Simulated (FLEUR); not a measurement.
# Cr3As (Fm-3m) in FLEUR: notebook

Runs on Cr3As. Level: r2SCAN. Tasks: band structure, equation of state.

Program: FLEUR MaX-R8.1 (later development tree). These are calculated values, not measurements. Logs are shortened: lines on timing, memory, paths and dates and some standing lists are left out, and cuts for length are marked.

## Step 1: The crystal as given

It takes space group Fm-3m (No. 225, cubic). Conventional cell: a = 5.775 Å, b = 5.775 Å, c = 5.775 Å, α = 90.00°, β = 90.00°, γ = 90.00°. As (site symmetry m-3m) has 8 Cr at 2.50 Å as nearest neighbours. Cr (site symmetry m-3m) has 8 Cr at 2.50 Å as nearest neighbours. Cr (site symmetry -43m) is surrounded by 4 As at 2.50 Å and 4 Cr at 2.50 Å.

The cell comes from a database or a generator and needn't be the stable form of this composition.

## Step 2: Band structure, r2SCAN, collinear spin, ferromagnetic start

The input, inp.xml:

```xml
<?xml version="1.0" encoding="UTF-8" standalone="no"?>
<fleurInput fleurInputVersion="0.39">
   <comment>
      Cr3As                                                                                               
   </comment>
   <calculationSetup>
      <cutoffs Kmax="4.47" Gmax="13.9" GmaxXC="13.9" numbands="0"/>
      <scfLoop itmax="80" minDistance="0.0001" maxIterBroyd="30" imix="Anderson" alpha="0.05" precondParam="0.0" spinf="2.0" sdNocoIR="T"/>
      <coreElectrons ctail="F" frcor="F" kcrel="0" coretail_lmax="0"/>
      <xcFunctional name="LibXC" relativisticCorrections="F">
         <LibXCName exchange="mgga_x_r2scan" correlation="mgga_c_r2scan"/>
         <AuxGGA exchange="117" correlation="130"/>
      </xcFunctional>
      <magnetism jspins="2"/>
      <soc l_soc="F" theta="0.0" phi="0.0" spav="F"/>
      <expertModes spex="0" secvar="F"/>
      <geometryOptimization l_f="F" forcealpha="1.0" forcemix="BFGS" epsdisp="0.00001" epsforce="0.00001"/>
      <ldaU l_linMix="F" mixParam="0.05" spinf="1.0"/>
   </calculationSetup>
   <cell>
      <bzIntegration valenceElectrons="63.0" mode="hist" fermiSmearingEnergy="0.00183747">
         <kPointListSelection listName="default-1"/>
         <!-- k-points included here -->
         <xi:include xmlns:xi="http://www.w3.org/2001/XInclude" href="kpts.xml"> </xi:include>
      </bzIntegration>
      <!-- symmetry operations included here -->
[... 42 lines left out ...]
         <lo type="SCLO" l="3" n="4" eDeriv="2"/>
      </species>
   </atomSpecies>
   <atomGroups>
      <atomGroup species="Arsenic (As)">
         <relPos label="                   1">.0000000000 .0000000000 .0000000000</relPos>
         <force calculate="T" relaxXYZ="TTT"/>
      </atomGroup>
      <atomGroup species="Chromium (3.001">
         <relPos label="                   2">1.000/2.000 1.000/2.000 1.000/2.000</relPos>
         <force calculate="T" relaxXYZ="TTT"/>
      </atomGroup>
      <atomGroup species="Chromium (3.001">
         <relPos label="                   3">-1.000/4.000 -1.000/4.000 -1.000/4.000</relPos>
         <relPos label="                   4">1.000/4.000 1.000/4.000 1.000/4.000</relPos>
         <force calculate="T" relaxXYZ="TTT"/>
      </atomGroup>
   </atomGroups>
   <output dos="F" band="F" slice="F">
      <checks vchk="F" cdinf="F"/>
      <bandDOS minEnergy="-.5*Htr" maxEnergy="0.5*Htr" sigma="0.015" storeEVData="T"/>
      <vacuumDOS vacdos="F" integ="F" star="F" nstars="0" locx1="0.0" locy1="0.0" locx2="0.0" locy2="0.0" nstm="0" tworkf="0.0"/>
      <unfoldingBand unfoldBand="F" supercellX="1" supercellY="1" supercellZ="1"/>
      <plotting iplot="0" polar="F">
         <plot TwoD="T" vec1="  1.0  0.0  0.0" vec2="  0.0  1.0  0.0" vec3="  0.0  0.0  1.0" zero="  0.0  0.0  0.0" file="plot"/>
      </plotting>
      <chargeDensitySlicing numkpt="0" minEigenval="0.0" maxEigenval="0.0" nnne="0" pallst="F"/>
      <specialOutput eonly="F"/>
      <moessbauerParams electricFieldGradient="T" isomerShift="T" coreHyperfine="T" valenceHyperfine="T"/>
      <magneticCircularDichroism mcd="F" energyLo="-10.0" energyUp="0.0"/>
   </output>
  <!-- We include the file relax.xml here to enable relaxations (see documentation) -->
  <xi:include xmlns:xi="http://www.w3.org/2001/XInclude" href="relax.xml"> <xi:fallback/> </xi:include>
</fleurInput>
```

The input, crystal.txt:

```
Cr3As
&input cartesian=F /
0.0000000000  2.8872800000  2.8872800000
2.8872800000  0.0000000000  2.8872800000
2.8872800000  2.8872800000  0.0000000000
1.8897261246
1.0 1.0 1.0

4
33 0.0000000000  0.0000000000  0.0000000000
24 0.5000000000  0.5000000000  0.5000000000 : 3.001
24 0.7500000000  0.7500000000  0.7500000000 : 3.001
24 0.2500000000  0.2500000000  0.2500000000 : 3.001

&kpt div1=8 div2=8 div3=8 gamma=T /
```

The input, inp.xml (bands):

```
<?xml version="1.0" encoding="UTF-8" standalone="no"?>
<fleurInput fleurInputVersion="0.39">
   <comment>
      Cr3As                                                                                               
   </comment>
   <calculationSetup>
      <cutoffs Kmax="4.47" Gmax="13.9" GmaxXC="13.9" numbands="0"/>
      <scfLoop itmax="80" minDistance="0.0001" maxIterBroyd="30" imix="Anderson" alpha="0.05" precondParam="0.0" spinf="2.0" sdNocoIR="T"/>
      <coreElectrons ctail="F" frcor="F" kcrel="0" coretail_lmax="0"/>
      <xcFunctional name="LibXC" relativisticCorrections="F">
         <LibXCName exchange="mgga_x_r2scan" correlation="mgga_c_r2scan"/>
         <AuxGGA exchange="117" correlation="130"/>
      </xcFunctional>
      <magnetism jspins="2"/>
      <soc l_soc="F" theta="0.0" phi="0.0" spav="F"/>
      <expertModes spex="0" secvar="F"/>
      <geometryOptimization l_f="F" forcealpha="1.0" forcemix="BFGS" epsdisp="0.00001" epsforce="0.00001"/>
      <ldaU l_linMix="F" mixParam="0.05" spinf="1.0"/>
   </calculationSetup>
   <cell>
      <bzIntegration valenceElectrons="63.0" mode="hist" fermiSmearingEnergy="0.00183747">
         <kPointListSelection listName="path-1"/>
         <!-- k-points included here -->
         <xi:include xmlns:xi="http://www.w3.org/2001/XInclude" href="kpts.xml"> </xi:include>
      </bzIntegration>
      <!-- symmetry operations included here -->
[... 43 lines left out ...]
      </species>
   </atomSpecies>
   <atomGroups>
      <atomGroup species="Arsenic (As)">
         <relPos label="                   1">.0000000000 .0000000000 .0000000000</relPos>
         <force calculate="T" relaxXYZ="TTT"/>
      </atomGroup>
      <atomGroup species="Chromium (3.001">
         <relPos label="                   2">1.000/2.000 1.000/2.000 1.000/2.000</relPos>
         <force calculate="T" relaxXYZ="TTT"/>
      </atomGroup>
      <atomGroup species="Chromium (3.001">
         <relPos label="                   3">-1.000/4.000 -1.000/4.000 -1.000/4.000</relPos>
         <relPos label="                   4">1.000/4.000 1.000/4.000 1.000/4.000</relPos>
         <force calculate="T" relaxXYZ="TTT"/>
      </atomGroup>
   </atomGroups>
   <output dos="F" band="T" slice="F">
      <checks vchk="F" cdinf="F"/>
      <bandDOS minEnergy="-.5*Htr" maxEnergy="0.5*Htr" sigma="0.015" storeEVData="T"/>
      <vacuumDOS vacdos="F" integ="F" star="F" nstars="0" locx1="0.0" locy1="0.0" locx2="0.0" locy2="0.0" nstm="0" tworkf="0.0"/>
      <unfoldingBand unfoldBand="F" supercellX="1" supercellY="1" supercellZ="1"/>
      <plotting iplot="0" polar="F">
         <plot TwoD="T" vec1="  1.0  0.0  0.0" vec2="  0.0  1.0  0.0" vec3="  0.0  0.0  1.0" zero="  0.0  0.0  0.0" file="plot"/>
      </plotting>
      <chargeDensitySlicing numkpt="0" minEigenval="0.0" maxEigenval="0.0" nnne="0" pallst="F"/>
      <specialOutput eonly="F"/>
      <moessbauerParams electricFieldGradient="T" isomerShift="T" coreHyperfine="T" valenceHyperfine="T"/>
      <magneticCircularDichroism mcd="F" energyLo="-10.0" energyUp="0.0"/>
   </output>
  <!-- We include the file relax.xml here to enable relaxations (see documentation) -->
  <xi:include xmlns:xi="http://www.w3.org/2001/XInclude" href="relax.xml"> <xi:fallback/> </xi:include>
</fleurInput>
```

Potentials or basis: all-electron, FLAPW.

Started as:

```sh
$ inpgen -f crystal.txt -profile fastHighL
$ # inp.xml edited to the form shown
$ fleur_MPI
$ fleur_MPI   # second run, on inp.xml (bands)
```

The program printed:

```text
Welcome to FLEUR        (www.flapw.de)
      MaX-Release 8.1          (www.max-centre.eu)
 func_ids         498         497         498         497
 MetaGGA potential functional detected - V_tau will be computed
 Auxiliary Potential for radial basis: exchange=         117  correlation=         130
The functional 'Re-regularized SCAN exchange by Furness et al' is an exchange functional, it belongs to the 'MGGA' family and is defined in the reference(s):
[1] J. W. Furness, A. D. Kaplan, J. Ning, J. P. Perdew, and J. Sun.,  J. Phys. Chem. Lett. 11, 8208-8215 (2020)
[2] J. W. Furness, A. D. Kaplan, J. Ning, J. P. Perdew, and J. Sun.,  J. Phys. Chem. Lett. 11, 9248-9248 (2020)
The functional 'Re-regularized SCAN correlation by Furness et al' is a correlation functional, it belongs to the 'MGGA' family and is defined in the reference(s):
[1] J. W. Furness, A. D. Kaplan, J. Ning, J. P. Perdew, and J. Sun.,  J. Phys. Chem. Lett. 11, 8208-8215 (2020)
[2] J. W. Furness, A. D. Kaplan, J. Ning, J. P. Perdew, and J. Sun.,  J. Phys. Chem. Lett. 11, 9248-9248 (2020)
 Using same functional for VXC and EXC

 ========== k-point set info ==========
 Selected k-point list: default-1
 k-point list type: mesh
 8 x 8 x 8
 Number of k points: 29

 ------------Calculation Setup---------------------------
 Number of MPI-tasks      :            1
 Number of PE/node        :            1
 Number of OMP-threads    :            1
 Most efficient MPI parallelization for:
           1          29
 Additional eigenvalue parallelization possible
 Number of basis functions:          699
 Approximate size of matrices (H+S) per k-point:         0.007 GB
 --------------------------------------------------------
The functional 'Hammer, Hansen, and Norskov' is an exchange functional, it belongs to the 'GGA' family and is defined in the reference(s):
[1] B. Hammer, L. B. Hansen, and J. K. Nørskov.,  Phys. Rev. B 59, 7413 (1999)
The functional 'Perdew, Burke & Ernzerhof' is a correlation functional, it belongs to the 'GGA' family and is defined in the reference(s):
[1] J. P. Perdew, K. Burke, and M. Ernzerhof.,  Phys. Rev. Lett. 77, 3865 (1996)
[2] J. P. Perdew, K. Burke, and M. Ernzerhof.,  Phys. Rev. Lett. 78, 1396 (1997)
 Using same functional for VXC and EXC
 Using auxiliary GGA potential for the first iteration of MetaGGA calculation.
 Reset of history
 Reset of history
 Iteration:     1   Distance:      39.18591993 me/bohr^3
The functional 'Hammer, Hansen, and Norskov' is an exchange functional, it belongs to the 'GGA' family and is defined in the reference(s):
[1] B. Hammer, L. B. Hansen, and J. K. Nørskov.,  Phys. Rev. B 59, 7413 (1999)
The functional 'Perdew, Burke & Ernzerhof' is a correlation functional, it belongs to the 'GGA' family and is defined in the reference(s):
[1] J. P. Perdew, K. Burke, and M. Ernzerhof.,  Phys. Rev. Lett. 77, 3865 (1996)
[2] J. P. Perdew, K. Burke, and M. Ernzerhof.,  Phys. Rev. Lett. 78, 1396 (1997)
 Using same functional for VXC and EXC
 Iteration:     2   Distance:      34.07213125 me/bohr^3
The functional 'Hammer, Hansen, and Norskov' is an exchange functional, it belongs to the 'GGA' family and is defined in the reference(s):
[1] B. Hammer, L. B. Hansen, and J. K. Nørskov.,  Phys. Rev. B 59, 7413 (1999)
The functional 'Perdew, Burke & Ernzerhof' is a correlation functional, it belongs to the 'GGA' family and is defined in the reference(s):
[1] J. P. Perdew, K. Burke, and M. Ernzerhof.,  Phys. Rev. Lett. 77, 3865 (1996)
[2] J. P. Perdew, K. Burke, and M. Ernzerhof.,  Phys. Rev. Lett. 78, 1396 (1997)
 Using same functional for VXC and EXC
 Iteration:     3   Distance:      30.74140001 me/bohr^3
The functional 'Hammer, Hansen, and Norskov' is an exchange functional, it belongs to the 'GGA' family and is defined in the reference(s):
[1] B. Hammer, L. B. Hansen, and J. K. Nørskov.,  Phys. Rev. B 59, 7413 (1999)
The functional 'Perdew, Burke & Ernzerhof' is a correlation functional, it belongs to the 'GGA' family and is defined in the reference(s):
[1] J. P. Perdew, K. Burke, and M. Ernzerhof.,  Phys. Rev. Lett. 77, 3865 (1996)
[2] J. P. Perdew, K. Burke, and M. Ernzerhof.,  Phys. Rev. Lett. 78, 1396 (1997)
 Using same functional for VXC and EXC
 Iteration:     4   Distance:      20.34545516 me/bohr^3
The functional 'Hammer, Hansen, and Norskov' is an exchange functional, it belongs to the 'GGA' family and is defined in the reference(s):
[1] B. Hammer, L. B. Hansen, and J. K. Nørskov.,  Phys. Rev. B 59, 7413 (1999)
The functional 'Perdew, Burke & Ernzerhof' is a correlation functional, it belongs to the 'GGA' family and is defined in the reference(s):
[1] J. P. Perdew, K. Burke, and M. Ernzerhof.,  Phys. Rev. Lett. 77, 3865 (1996)
[2] J. P. Perdew, K. Burke, and M. Ernzerhof.,  Phys. Rev. Lett. 78, 1396 (1997)
 Using same functional for VXC and EXC
 Iteration:     5   Distance:      16.19189845 me/bohr^3
The functional 'Hammer, Hansen, and Norskov' is an exchange functional, it belongs to the 'GGA' family and is defined in the reference(s):
[1] B. Hammer, L. B. Hansen, and J. K. Nørskov.,  Phys. Rev. B 59, 7413 (1999)
The functional 'Perdew, Burke & Ernzerhof' is a correlation functional, it belongs to the 'GGA' family and is defined in the reference(s):
[1] J. P. Perdew, K. Burke, and M. Ernzerhof.,  Phys. Rev. Lett. 77, 3865 (1996)
[2] J. P. Perdew, K. Burke, and M. Ernzerhof.,  Phys. Rev. Lett. 78, 1396 (1997)
 Using same functional for VXC and EXC
 Iteration:     6   Distance:      31.71539917 me/bohr^3
The functional 'Hammer, Hansen, and Norskov' is an exchange functional, it belongs to the 'GGA' family and is defined in the reference(s):
[1] B. Hammer, L. B. Hansen, and J. K. Nørskov.,  Phys. Rev. B 59, 7413 (1999)
The functional 'Perdew, Burke & Ernzerhof' is a correlation functional, it belongs to the 'GGA' family and is defined in the reference(s):
[1] J. P. Perdew, K. Burke, and M. Ernzerhof.,  Phys. Rev. Lett. 77, 3865 (1996)
[2] J. P. Perdew, K. Burke, and M. Ernzerhof.,  Phys. Rev. Lett. 78, 1396 (1997)
 Using same functional for VXC and EXC
[... 236 lines left out ...]
[2] J. P. Perdew, K. Burke, and M. Ernzerhof.,  Phys. Rev. Lett. 78, 1396 (1997)
 Using same functional for VXC and EXC
 Iteration:    41   Distance:       0.00090279 me/bohr^3
The functional 'Hammer, Hansen, and Norskov' is an exchange functional, it belongs to the 'GGA' family and is defined in the reference(s):
[1] B. Hammer, L. B. Hansen, and J. K. Nørskov.,  Phys. Rev. B 59, 7413 (1999)
The functional 'Perdew, Burke & Ernzerhof' is a correlation functional, it belongs to the 'GGA' family and is defined in the reference(s):
[1] J. P. Perdew, K. Burke, and M. Ernzerhof.,  Phys. Rev. Lett. 77, 3865 (1996)
[2] J. P. Perdew, K. Burke, and M. Ernzerhof.,  Phys. Rev. Lett. 78, 1396 (1997)
 Using same functional for VXC and EXC
 Iteration:    42   Distance:       0.00093057 me/bohr^3
The functional 'Hammer, Hansen, and Norskov' is an exchange functional, it belongs to the 'GGA' family and is defined in the reference(s):
[1] B. Hammer, L. B. Hansen, and J. K. Nørskov.,  Phys. Rev. B 59, 7413 (1999)
The functional 'Perdew, Burke & Ernzerhof' is a correlation functional, it belongs to the 'GGA' family and is defined in the reference(s):
[1] J. P. Perdew, K. Burke, and M. Ernzerhof.,  Phys. Rev. Lett. 77, 3865 (1996)
[2] J. P. Perdew, K. Burke, and M. Ernzerhof.,  Phys. Rev. Lett. 78, 1396 (1997)
 Using same functional for VXC and EXC
 Iteration:    43   Distance:       0.00036535 me/bohr^3
The functional 'Hammer, Hansen, and Norskov' is an exchange functional, it belongs to the 'GGA' family and is defined in the reference(s):
[1] B. Hammer, L. B. Hansen, and J. K. Nørskov.,  Phys. Rev. B 59, 7413 (1999)
The functional 'Perdew, Burke & Ernzerhof' is a correlation functional, it belongs to the 'GGA' family and is defined in the reference(s):
[1] J. P. Perdew, K. Burke, and M. Ernzerhof.,  Phys. Rev. Lett. 77, 3865 (1996)
[2] J. P. Perdew, K. Burke, and M. Ernzerhof.,  Phys. Rev. Lett. 78, 1396 (1997)
 Using same functional for VXC and EXC
 Iteration:    44   Distance:       0.00017809 me/bohr^3
The functional 'Hammer, Hansen, and Norskov' is an exchange functional, it belongs to the 'GGA' family and is defined in the reference(s):
[1] B. Hammer, L. B. Hansen, and J. K. Nørskov.,  Phys. Rev. B 59, 7413 (1999)
The functional 'Perdew, Burke & Ernzerhof' is a correlation functional, it belongs to the 'GGA' family and is defined in the reference(s):
[1] J. P. Perdew, K. Burke, and M. Ernzerhof.,  Phys. Rev. Lett. 77, 3865 (1996)
[2] J. P. Perdew, K. Burke, and M. Ernzerhof.,  Phys. Rev. Lett. 78, 1396 (1997)
 Using same functional for VXC and EXC
 Iteration:    45   Distance:       0.00002999 me/bohr^3

 ********************************************************************
 Run finished successfully
 Stop message:
   all done
 ********************************************************************
```

Run time: 9.3 min. Hardware: 1 thread of Arm Neoverse V2, shared host; peak memory 0.15 GiB.

What came out:

| Quantity | Value |
| --- | --- |
| Free energy | -147331.8239 eV |
| Band gap along the path | none (metal or under the smearing width) |
| Net moment | 3.08 μB per cell |
| Site moments | As -0.03; Cr +0.09, +1.40 μB |
| Valence electrons inside the program's atomic spheres | As 19.05; Cr 12.45, 12.47 (radii As 2.19, Cr 2.19 bohr) |

Levels at the corners of the path, in eV from the Fermi level:
Spin up:
| point | band 31 | band 32 | band 33 | band 34 | band 35 | band 36 |
| --- | --- | --- | --- | --- | --- | --- |
| Γ | -0.20 | -0.20 | 0.19 | 0.68 | 0.68 | 1.25 |
| X | -1.39 | -1.29 | -0.53 | -0.31 | 1.05 | 1.18 |
| W | -1.75 | -1.15 | -0.36 | -0.17 | 0.77 | 0.77 |
| K | -1.66 | -1.20 | -0.47 | -0.29 | 1.02 | 1.34 |
| Γ | -0.20 | -0.20 | 0.19 | 0.68 | 0.68 | 1.25 |
| L | -1.41 | -1.41 | 0.32 | 0.32 | 0.93 | 0.93 |
| U | -1.66 | -1.20 | -0.47 | -0.29 | 1.02 | 1.34 |
| W | -1.75 | -1.15 | -0.36 | -0.17 | 0.77 | 0.77 |
| L | -1.41 | -1.41 | 0.32 | 0.32 | 0.93 | 0.93 |
| K | -1.66 | -1.20 | -0.47 | -0.29 | 1.02 | 1.34 |
| U | -1.66 | -1.20 | -0.47 | -0.29 | 1.02 | 1.34 |
| X | -1.39 | -1.29 | -0.53 | -0.31 | 1.05 | 1.18 |
Spin down:
```
point  band 27  band 28  band 29  band 30  band 31  band 32  band 33  band 34
    Γ    -2.13    -2.13    -2.13     0.45     1.83     1.83     1.83     2.19
    X    -1.94    -1.94    -1.57     0.19     0.49     0.49     1.08     1.30
    W    -2.32    -1.83    -0.56    -0.56    -0.22     1.09     1.12     1.12
    K    -2.26    -1.70    -0.92    -0.34    -0.20     0.75     1.22     1.26
    Γ    -2.13    -2.13    -2.13     0.45     1.83     1.83     1.83     2.19
    L    -2.12    -1.41    -1.41    -0.15     0.20     0.20     1.21     1.21
    U    -2.26    -1.70    -0.92    -0.34    -0.20     0.75     1.22     1.26
    W    -2.32    -1.83    -0.56    -0.56    -0.22     1.09     1.12     1.12
    L    -2.12    -1.41    -1.41    -0.15     0.20     0.20     1.21     1.21
    K    -2.26    -1.70    -0.92    -0.34    -0.20     0.75     1.22     1.26
    U    -2.26    -1.70    -0.92    -0.34    -0.20     0.75     1.22     1.26
    X    -1.94    -1.94    -1.57     0.19     0.49     0.49     1.08     1.30
```

Core levels (eV from the Fermi level):
```tsv
atom	levels
1 As	1s1/2 -11712.7, 2s1/2 -1481.8, 2p1/2 -1323.1, 2p3/2 -1286.5, 3s1/2 -186.0
2 Cr	1s1/2 -5878.5, 2s1/2 -665.5, 2p1/2 -564.6, 2p3/2 -555.9
3 Cr	1s1/2 -5878.4, 2s1/2 -665.7, 2p1/2 -564.7, 2p3/2 -556.0
4 Cr	1s1/2 -5878.4, 2s1/2 -665.7, 2p1/2 -564.7, 2p3/2 -556.0
```

Caveat: the meta-GGA is that of a development version, with a GGA for the radial functions and cores and without core tails; only a ferromagnetic start was run, and an antiferromagnetic order may lie lower in energy.

(Part 1 of 2 ends here.)
